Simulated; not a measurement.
# AlGe (doublet): the correlation ladder, cc-pVTZ

Aim: climb from Hartree-Fock through coupled cluster and multireference methods for AlGe (doublet) at one geometry and basis, and see what each rung misses.

Program: an electronic-structure code, Gaussian basis. Level of theory: cc-pVTZ, core rule «outside noble gas», up to 19 orbitals frozen. These are calculated values, not measurements.

Plan: UHF; CCSD(T) on ROHF; CCSD(T) on UHF; BCCD(T) on ROHF; CISD; CCSDT(Q) on ROHF; CCSDT(Q) on UHF; CASSCF and MRCISD+Q, 7 electrons in 8 orbitals; CASSCF and MRCISD+Q(relaxed), 7 electrons in 8 orbitals; CASSCF and NEVPT2, 7 electrons in 8 orbitals.

16 further runs of the same task are left out: 2 for a known fault of the program, 5 that didn't finish, 9 set aside as unsound or not needed.

## 1. The system

The geometry is a PBE0/def2-TZVP stationary point (not a proven minimum). No spin-orbit coupling is included. The filled d shell of Ge may be among the frozen orbitals whatever the setting's name suggests; the logs give the count.

2 atoms, charge 0, spin multiplicity 2.

Atoms are counted from 1 here; the program's logs count them from 0.

Bond lengths: Ge1–Al2 2.446 Å.

In the tables R marks a restricted open-shell determinant and U an unrestricted one; 'valence' is the active space of 7 electrons in 8 orbitals; energies count from the table's Hartree-Fock row.

## 2. UHF

The input, in.yaml:

```yaml
crystal:
  periodic: [false, false, false]
  atoms:
    - {symbol: Ge, position_ang: [0.000000, 0.000000, 0.000000]}
    - {symbol: Al, position_ang: [0.000000, 0.000000, 2.446378]}
basis:
  gaussian: {orbitals: cc-pVTZ}
magnetization: {spin_polarized: true, initial_magnetization: 1}
hamiltonian: {xc: hf}
output: {orbitals: {seedname: orbitals}}
```

On the command line:

```console
> dft run in.yaml --threads 1 --pin off --events-out ev --progress --plain --max-ram 2393MiB
```

The log of the run (excerpt; [...] marks lines left out):

```text
Functional definition: HF
  name "HF"
  cite "Fock, Z. Phys. 61, 126 (1930) doi:10.1007/BF01340294"
  parent pbe
[...]
508 factors; integrals over basis functions are off by at most 1.1e-3 eV
[...]
mean field -63056.60786422 eV, -2317.2875977063 hartree, gradient 2.2e-6 eV, S^2 1.845198; 7 other end points of the search recorded, 0 dependent functions left out
reference -63056.60786422 eV, -2317.2875977063 hartree; 23, 22 occupied and 54, 55 virtual orbitals, 508 factors
Total energy: -63056.60786422 eV, -2317.2875977063 hartree
```

Wall time 16 s (1 thread of Arm Neoverse V1, shared host).

From the report: ⟨S²⟩ of the determinant 1.845 (pure doublet: 0.75). The determinant is far from a pure spin state, so its energy mixes those of several spin states (harmless only where they are near-degenerate, as at dissociation).

## 3. CCSD(T) on ROHF

The input, in.yaml:

```yaml
crystal:
  periodic: [false, false, false]
  atoms:
    - {symbol: Ge, position_ang: [0.000000, 0.000000, 0.000000]}
    - {symbol: Al, position_ang: [0.000000, 0.000000, 2.446378]}
basis:
  gaussian: {orbitals: cc-pVTZ}
magnetization: {spin_polarized: false, initial_magnetization: 1}
correlation: {method: ccsd_t, electrons: outside_noble_gas}
output: {forces: true}
```

The command is unchanged.

The log of the run (excerpt; [...] marks lines left out):

```text
Functional definition: HF
  name "HF"
  cite "Fock, Z. Phys. 61, 126 (1930) doi:10.1007/BF01340294"
  parent pbe
[...]
508 factors; integrals over basis functions are off by at most 1.1e-3 eV
[...]
mean field -63055.54902806 eV, -2317.2486861952 hartree, gradient 9.3e-7 eV, S^2 0.750000; 18 other end points of the search recorded, 0 dependent functions left out
[...]
determinant -63055.54902806 eV, -2317.2486861952 hartree, with singles and doubles -63059.72230399 eV, -2317.4020512567 hartree
determinant -63055.26416532 eV, -2317.2382176824 hartree, with singles and doubles -63059.70684657 eV, -2317.4014832069 hartree
determinant -63054.90751996 eV, -2317.2251112071 hartree, with singles and doubles -63059.63226036 eV, -2317.3987422144 hartree
determinant -63052.56705088 eV, -2317.1391005548 hartree, with singles and doubles -63057.02830648 eV, -2317.3030486743 hartree
[...]
determinant -63054.90751996 eV, -2317.2251112071 hartree, with singles and doubles -63059.55489152 eV, -2317.3958989618 hartree
[...]
unrestricted determinant -63056.60786422 eV, -2317.2875977063 hartree, S^2 1.8452
19 core orbitals not correlated: weight in the atoms' cores, before any rotation towards them, 1.000 or more for the frozen orbitals, at most 0.000 for the correlated occupied ones
reference -63054.90751996 eV, -2317.2251112071 hartree; 4, 3 occupied and 54, 55 virtual orbitals, 508 factors
second order -3.92848998 eV of doubles, -0.04792948 eV of singles
cycle   1  -4.64737169 eV  change   -1.3e-7 eV  update   4.4e-6
[...]
cycle   4  -4.64737188 eV  change    3.1e-7 eV  update   6.8e-7
perturbative correction -0.37558726 eV, -0.0138025773 hartree
[...]
Total energy: -63059.93047910 eV, -2317.4097015509 hartree
Atom 0 at     0.000000     0.000000     0.000000 Å, force     0.000000     0.000000     0.614230 eV/Å
Atom 1 at     0.000000     0.000000     2.446378 Å, force    -0.000000    -0.000000    -0.614230 eV/Å
Dipole moment:     0.000000     0.000002     0.315221 e Å
```

It took 62 s on 1 thread of Arm Neoverse V1, shared host; peak memory 0.34 GiB.

From the report: correlation -5.0230 eV; T1 0.049; largest double amplitude 0.17.

## 4. CCSD(T) on UHF

in.yaml: that of step 3 with these lines changed.

```diff
@@ -7,3 +7,3 @@
   gaussian: {orbitals: cc-pVTZ}
-magnetization: {spin_polarized: false, initial_magnetization: 1}
+magnetization: {spin_polarized: true, initial_magnetization: 1}
 correlation: {method: ccsd_t, electrons: outside_noble_gas}
```

Launched as before.

The log of the run (excerpt; [...] marks lines left out):

```text
Functional definition: HF
  name "HF"
  cite "Fock, Z. Phys. 61, 126 (1930) doi:10.1007/BF01340294"
  parent pbe
[...]
508 factors; integrals over basis functions are off by at most 1.1e-3 eV
[...]
mean field -63056.60786422 eV, -2317.2875977063 hartree, gradient 2.5e-6 eV, S^2 1.845198; 17 other end points of the search recorded, 0 dependent functions left out
determinant -63056.60786422 eV, -2317.2875977063 hartree, with singles and doubles -63060.27332962 eV, -2317.4223010752 hartree
determinant -63056.44104895 eV, -2317.2814673582 hartree, with singles and doubles -63060.23265058 eV, -2317.4208061480 hartree
determinant -63055.63485358 eV, -2317.2518402248 hartree, with singles and doubles -63059.73105594 eV, -2317.4023728849 hartree
determinant -63055.54917315 eV, -2317.2486915271 hartree, with singles and doubles -63059.44081530 eV, -2317.3917067380 hartree
[...]
19 core orbitals not correlated: weight in the atoms' cores, before any rotation towards them, 1.000 or more for the frozen orbitals, at most 0.000 for the correlated occupied ones
reference -63056.60786422 eV, -2317.2875977063 hartree; 4, 3 occupied and 54, 55 virtual orbitals, 508 factors
second order -2.82152737 eV of doubles, -0.00000000 eV of singles
cycle   1  -3.61586051 eV  change    6.7e-7 eV  update   3.6e-6
[...]
cycle   5  -3.61585932 eV  change   1.1e-11 eV  update   2.7e-9
perturbative correction -0.22735296 eV, -0.0083550673 hartree
WARN: the results are in doubt because among natural orbitals full CI differs from the method by +0.477 eV
[...]
Total energy: -63060.45107650 eV, -2317.4288331526 hartree
Atom 0 at     0.000000     0.000000     0.000000 Å, force    -0.000000     0.000000    -0.313261 eV/Å
Atom 1 at     0.000000     0.000000     2.446378 Å, force     0.000000    -0.000000     0.313261 eV/Å
Dipole moment:    -0.000000    -0.000000     0.259777 e Å
In doubt: among natural orbitals full CI differs from the method by +0.477 eV
```

Run time: 95 s. Hardware: 1 thread of Arm Neoverse V1, shared host; peak memory 0.34 GiB.

From the report: ⟨S²⟩ of the determinant 1.845 (pure doublet: 0.75); correlation -3.8432 eV; T1 0.030; largest double amplitude 0.08. The determinant is far from a pure spin state, so its energy mixes those of several spin states (harmless only where they are near-degenerate, as at dissociation). Mind the lines of doubt at the end of the log.

## 5. BCCD(T) on ROHF

The input, in.yaml:

```yaml
crystal:
  periodic: [false, false, false]
  atoms:
    - {symbol: Ge, position_ang: [0.000000, 0.000000, 0.000000]}
    - {symbol: Al, position_ang: [0.000000, 0.000000, 2.446378]}
basis:
  gaussian: {orbitals: cc-pVTZ}
magnetization: {spin_polarized: false, initial_magnetization: 1}
correlation: {method: bccd_t, electrons: outside_noble_gas}
```

The command is unchanged.

The log of the run (excerpt; [...] marks lines left out):

```text
Functional definition: HF
  name "HF"
  cite "Fock, Z. Phys. 61, 126 (1930) doi:10.1007/BF01340294"
  parent pbe
[...]
508 factors; integrals over basis functions are off by at most 1.1e-3 eV
[...]
mean field -63055.54902806 eV, -2317.2486861952 hartree, gradient 9.3e-7 eV, S^2 0.750000; 18 other end points of the search recorded, 0 dependent functions left out
[...]
determinant -63055.54902806 eV, -2317.2486861952 hartree, with singles and doubles -63059.72230399 eV, -2317.4020512567 hartree
determinant -63055.26416532 eV, -2317.2382176824 hartree, with singles and doubles -63059.70684657 eV, -2317.4014832069 hartree
determinant -63054.90751996 eV, -2317.2251112071 hartree, with singles and doubles -63059.63226036 eV, -2317.3987422144 hartree
determinant -63052.56705088 eV, -2317.1391005548 hartree, with singles and doubles -63057.02830648 eV, -2317.3030486743 hartree
determinant -63055.54902806 eV, -2317.2486861952 hartree, with singles and doubles -63059.65041693 eV, -2317.3994094559 hartree
determinant -63055.26416532 eV, -2317.2382176824 hartree, with singles and doubles -63059.62863331 eV, -2317.3986089228 hartree
determinant -63054.90751996 eV, -2317.2251112071 hartree, with singles and doubles -63059.55489152 eV, -2317.3958989618 hartree
[...]
unrestricted determinant -63056.60786422 eV, -2317.2875977063 hartree, S^2 1.8452
19 core orbitals not correlated: weight in the atoms' cores, before any rotation towards them, 1.000 or more for the frozen orbitals, at most 0.000 for the correlated occupied ones
reference -63054.90751996 eV, -2317.2251112071 hartree; 4, 3 occupied and 54, 55 virtual orbitals, 508 factors
second order -3.92848998 eV of doubles, -0.04792948 eV of singles
cycle   1  -4.61386467 eV  change    3.4e-2 eV  update   2.3e-2
[...]
cycle  15  -4.61845895 eV  change   -1.7e-6 eV  update   4.4e-6
perturbative correction -0.39476629 eV, -0.0145073935 hartree
Total energy: -63059.92074520 eV, -2317.4093438366 hartree
```

It took 59 s on 1 thread of Arm Neoverse V1, shared host.

From the report: correlation -5.0132 eV; largest double amplitude 0.16.

## 6. CISD

in.yaml: that of step 5 with these lines changed.

```diff
@@ -8,2 +8,2 @@
 magnetization: {spin_polarized: false, initial_magnetization: 1}
-correlation: {method: bccd_t, electrons: outside_noble_gas}
+correlation: {active_space: {ras: {orbitals: [3, 1, 54], electrons: 7, max_holes: 2, max_particles: 2}, fixed_orbitals: true}}
```

Same command.

The log of the run (excerpt; [...] marks lines left out):

```text
Functional definition: HF
  name "HF"
  cite "Fock, Z. Phys. 61, 126 (1930) doi:10.1007/BF01340294"
  parent pbe
[...]
508 factors; integrals over basis functions are off by at most 1.1e-3 eV
[...]
mean field -63055.54902806 eV, -2317.2486861952 hartree, gradient 9.3e-7 eV, S^2 0.750000; 17 other end points of the search recorded, 0 dependent functions left out
reference -63055.54902806 eV, -2317.2486861952 hartree; 23, 22 occupied and 54, 55 virtual orbitals, 508 factors
state -63059.34096936 eV, -2317.3880374674 hartree
Total energy: -63059.34096936 eV, -2317.3880374674 hartree
```

Wall time 11 s (1 thread of Arm Neoverse V1, shared host).

From the report: 19,586 determinants.

## 7. CCSDT(Q) on ROHF

in.yaml: that of step 6 with these lines changed.

```diff
@@ -8,2 +8,2 @@
 magnetization: {spin_polarized: false, initial_magnetization: 1}
-correlation: {active_space: {ras: {orbitals: [3, 1, 54], electrons: 7, max_holes: 2, max_particles: 2}, fixed_orbitals: true}}
+correlation: {method: ccsdt_q, electrons: outside_noble_gas}
```

Launched as before.

The log of the run (excerpt; [...] marks lines left out):

```text
Functional definition: HF
  name "HF"
  cite "Fock, Z. Phys. 61, 126 (1930) doi:10.1007/BF01340294"
  parent pbe
[...]
836 factors; integrals over basis functions are off by at most 2.4e-7 eV
[...]
mean field -63055.54903092 eV, -2317.2486863001 hartree, gradient 5.3e-7 eV, S^2 0.750000; 17 other end points of the search recorded, 0 dependent functions left out
[...]
determinant -63055.54903092 eV, -2317.2486863001 hartree, with singles and doubles -63059.72231712 eV, -2317.4020517394 hartree
determinant -63055.26416628 eV, -2317.2382177175 hartree, with singles and doubles -63059.70686309 eV, -2317.4014838139 hartree
determinant -63054.90752616 eV, -2317.2251114350 hartree, with singles and doubles -63059.63227648 eV, -2317.3987428067 hartree
determinant -63052.56706577 eV, -2317.1391011020 hartree, with singles and doubles -63057.02830146 eV, -2317.3030484899 hartree
determinant -63055.54903092 eV, -2317.2486863001 hartree, with singles and doubles -63059.65041888 eV, -2317.3994095278 hartree
determinant -63055.26416628 eV, -2317.2382177175 hartree, with singles and doubles -63059.62863590 eV, -2317.3986090180 hartree
determinant -63054.90752616 eV, -2317.2251114350 hartree, with singles and doubles -63059.55489573 eV, -2317.3958991167 hartree
unrestricted determinant -63056.60787119 eV, -2317.2875979621 hartree, S^2 1.8452
19 core orbitals not correlated: weight in the atoms' cores, before any rotation towards them, 1.000 or more for the frozen orbitals, at most 0.000 for the correlated occupied ones
reference -63054.90752616 eV, -2317.2251114350 hartree; 4, 3 occupied and 54, 55 virtual orbitals, 836 factors
second order -3.92850717 eV of doubles, -0.04792931 eV of singles
cycle   1  -4.30989063 eV  change   -3.3e-1 eV  update   1.3e-1
[...]
cycle  29  -5.10142405 eV  change   -7.6e-7 eV  update   6.8e-7
perturbative correction -0.07147716 eV, -0.0026267370 hartree
Total energy: -63060.08042737 eV, -2317.4152120482 hartree
```

It took 2.5 min on 1 thread of Arm Neoverse V1, shared host; peak memory 0.58 GiB.

From the report: correlation -5.1729 eV; T1 0.049; largest double amplitude 0.49.

(Part 1 of 2 ends here.)
